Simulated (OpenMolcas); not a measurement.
# Ag³⁺ among point charges: CASSCF and CASPT2 levels and susceptibility, part 2 of 2

How does a field of 5 point charges split the states of Ag³⁺, and what χT follows?

OpenMolcas 26.06; ANO-RCC-VDZP, DKH2, active space 8 electrons in 5 orbitals (4d), orbitals: per spin and parity. Surroundings: 5 point charges of -1.5 e arranged as a square pyramid (C4v), 1.61 Å from the ion, with the axial distance 1.674 Å.

## Step 6: CASPT2: IPEA 0.25, imaginary shift 0.1 (closed shells correlated: 4s 4p)

The input, a.inp:

```
>>> COPY JOB001 $Project.JobIph
&CASPT2
Multistate=10 1 2 3 4 5 6 7 8 9 10
NoMult
Frozen=14
IPEA=0.25
Imaginary=0.1
MaxIter=60
WThr=0.0 0.3 0.05
PrWF=0.5
NoMix
>>> COPY JOB002 $Project.JobIph
&CASPT2
Multistate=15 1 2 3 4 5 6 7 8 9 10 11 12 13 14 15
NoMult
Frozen=14
IPEA=0.25
Imaginary=0.1
MaxIter=60
WThr=0.0 0.3 0.05
PrWF=0.5
NoMix
```

Standard output:

```text
Orbital specifications:
      -----------------------

      Symmetry species                           1
                                                 a
      Frozen orbitals                           14
      Inactive orbitals                          4
      Active orbitals                            5
      Secondary orbitals                        20
      Deleted orbitals                           0
      Number of basis functions                 43
Type of calculation                        SS-CASPT2
      Fock operator                              state-specific
      IPEA shift                                 0.25
      Real shift                                 0.00
      Imaginary shift                            0.10
      The input orbitals will be transformed to quasi-canonical
Reference energy:       -5317.1484103247
      E2 (Non-variational):      -0.2954757392
      Shift correction:          -0.0001365255
      E2 (Variational):          -0.2956122647
      Total energy:           -5317.4440225894
      Residual norm:              0.0000001420
      Reference weight:           0.94811
      Contributions to the CASPT2 correlation energy
      Active & Virtual Only:         -0.1424102746
      One Inactive Excited:          -0.1140443248
      Two Inactive Excited:          -0.0390211398
Reference energy:       -5317.1369423320
      E2 (Non-variational):      -0.3062730105
      Shift correction:          -0.0001396803
      E2 (Variational):          -0.3064126908
      Total energy:           -5317.4433550229
      Residual norm:              0.0000000516
      Reference weight:           0.94427
      Contributions to the CASPT2 correlation energy
      Active & Virtual Only:         -0.1507957329
      One Inactive Excited:          -0.1137062914
      Two Inactive Excited:          -0.0417709862
::    CASPT2 Root  1     Total energy:  -5317.44402259
::    CASPT2 Root  2     Total energy:  -5317.44335502
::    CASPT2 Root  3     Total energy:  -5317.43820532
::    CASPT2 Root  4     Total energy:  -5317.43820532
::    CASPT2 Root  5     Total energy:  -5317.38271904
::    CASPT2 Root  6     Total energy:  -5317.37875385
::    CASPT2 Root  7     Total energy:  -5317.37875384
::    CASPT2 Root  8     Total energy:  -5317.32488403
::    CASPT2 Root  9     Total energy:  -5317.29751411
::    CASPT2 Root 10     Total energy:  -5317.29751402
Orbital specifications:
      -----------------------

      Symmetry species                           1
                                                 a
      Frozen orbitals                           14
      Inactive orbitals                          4
      Active orbitals                            5
      Secondary orbitals                        20
      Deleted orbitals                           0
      Number of basis functions                 43
Type of calculation                        SS-CASPT2
      Fock operator                              state-specific
      IPEA shift                                 0.25
      Real shift                                 0.00
      Imaginary shift                            0.10
      The input orbitals will be transformed to quasi-canonical
Reference energy:       -5317.1391028219
      E2 (Non-variational):      -0.3068131375
      Shift correction:          -0.0001298178
      E2 (Variational):          -0.3069429553
      Total energy:           -5317.4460457773
      Residual norm:              0.0000002598
      Reference weight:           0.94548
      Contributions to the CASPT2 correlation energy
      Active & Virtual Only:         -0.1507093614
      One Inactive Excited:          -0.1136947593
      Two Inactive Excited:          -0.0424090168
Reference energy:       -5317.0914926954
      E2 (Non-variational):      -0.3076181103
      Shift correction:          -0.0001323158
      E2 (Variational):          -0.3077504261
      Total energy:           -5317.3992431216
      Residual norm:              0.0000005480
      Reference weight:           0.94453
      Contributions to the CASPT2 correlation energy
      Active & Virtual Only:         -0.1489342324
      One Inactive Excited:          -0.1198940020
      Two Inactive Excited:          -0.0387898760
::    CASPT2 Root  1     Total energy:  -5317.44604578
::    CASPT2 Root  2     Total energy:  -5317.39924312
::    CASPT2 Root  3     Total energy:  -5317.38564405
::    CASPT2 Root  4     Total energy:  -5317.37853111
::    CASPT2 Root  5     Total energy:  -5317.37853111
::    CASPT2 Root  6     Total energy:  -5317.34135798
::    CASPT2 Root  7     Total energy:  -5317.33057247
::    CASPT2 Root  8     Total energy:  -5317.31250622
::    CASPT2 Root  9     Total energy:  -5317.31250621
::    CASPT2 Root 10     Total energy:  -5317.27076333
::    CASPT2 Root 11     Total energy:  -5317.26864145
::    CASPT2 Root 12     Total energy:  -5317.26305263
::    CASPT2 Root 13     Total energy:  -5317.26305416
::    CASPT2 Root 14     Total energy:  -5317.26037861
::    CASPT2 Root 15     Total energy:  -5317.17960687
```

This run took 4.2 s in all on 1 thread, shared host.

SS-CASPT2: lowest energy less the reference's lowest, -0.2976 hartree; reference weights 0.939 to 0.949.

States without spin-orbit coupling:

```
  state  degeneracy  E (cm-1)  free-ion L (%)
singlet           1         0          G (55)
triplet           1       444         F (100)
triplet           1       591          P (55)
triplet           2      1721          F (94)
singlet           1     10272         G (100)
singlet           1     13257          D (72)
triplet           1     13899         F (100)
triplet           2     14769          F (96)
singlet           2     14818          D (66)
singlet           1     22976          D (50)
singlet           1     25343          D (82)
triplet           1     26592          F (55)
singlet           2     29309          G (74)
triplet           2     32599          P (90)
singlet           1     38470          G (72)
singlet           1     38936          G (82)
singlet           2     40162          G (92)
singlet           1     40749          G (95)
singlet           1     58477          S (91)
```

With spin-orbit coupling:

| E (cm-1) | Degeneracy | 2S+1 | g |
| --- | --- | --- | --- |
| 0 | 1 | 1 |  |
| 1440 | 2 | 3 | 0.00 0.00 3.14 |
| 1490 | 1 | 3 |  |
| 1510 | 1 | 3 |  |
| 2380 | 1 | 3 |  |
| 2960 | 2 | 3 | 0.00 0.00 1.64 |
| 5300 | 1 | 3 |  |
| 5770 | 2 | 3 | 0.00 0.00 2.68 |
| 6600 | 1 | 3 |  |
| 7180 | 1 | 3 |  |
| 13130 | 1 | 1 |  |
| 14060 | 1 | 3 |  |
| 14990 | 2 | 3 | 0.00 0.00 1.49 |
| 16050 | 1 | 1 |  |
| 16490 | 2 | 1 | 0.00 0.00 1.49 |
| 16970 | 1 | 3 |  |
| 17710 | 1 | 3 |  |
| 17920 | 1 | 3 |  |
| 20450 | 2 | 3 | 0.00 0.00 0.78 |
| 20920 | 1 | 3 |  |
| 26480 | 1 | 1 |  |
| 27640 | 1 | 1 |  |
| 29100 | 2 | 3 | 0.00 0.00 2.42 |
| 29310 | 1 | 3 |  |

Powder χT (cm³ K/mol): 0.00 at 2 K, 0.00 at 5 K, 0.00 at 10 K, 0.01 at 20 K, 0.02 at 50 K, 0.05 at 100 K, 0.07 at 150 K, 0.10 at 200 K, 0.12 at 250 K, 0.15 at 300 K.

## Step 7: The methods side by side

A. CASSCF
B. SS-CASPT2, IPEA 0.25, imaginary shift 0.1 (closed shells correlated: 4s 4p)

```
method  ground state  first state of that spin (cm-1)  first gap with spin-orbit (cm-1)  χT at 300 K
     A       triplet                     triplet 2517                              82.8         2.24
     B       singlet                    singlet 10270                            1443.3         0.15
```

## Step 8: What came out

The summary covers parts 1 to 2.

```
                                            quantity                                                                        value
                                              method  SS-CASPT2, IPEA 0.25, imaginary shift 0.1 (closed shells correlated: 4s 4p)
                              spin-free ground state                                          singlet, 1-fold in its orbital part
first state of the same spin within the active space                                                        singlet at 10300 cm⁻¹
                                        lowest level                                                                       1-fold
                                          next level                                                                  1443.3 cm⁻¹
                                         χT at 300 K                                                               0.15 cm³ K/mol
                           effective moment at 300 K                                                                      1.11 μB
```

Cost by method:

| method | time of its own steps | time with the reference |
| --- | --- | --- |
| A. CASSCF | 8.9 s | 8.9 s |
| B. SS-CASPT2, IPEA 0.25, imaginary shift 0.1, +4s 4p | 4.2 s | 13 s |

Times are of one thread on a shared host.

In words: The spin-free ground state (singlet) comes to 55 % from free-ion G terms and has less than the highest spin computed. The field of point charges can differ much from that of real complexes. Point charges carry no covalency, so the field is a model and not that of real ligands.
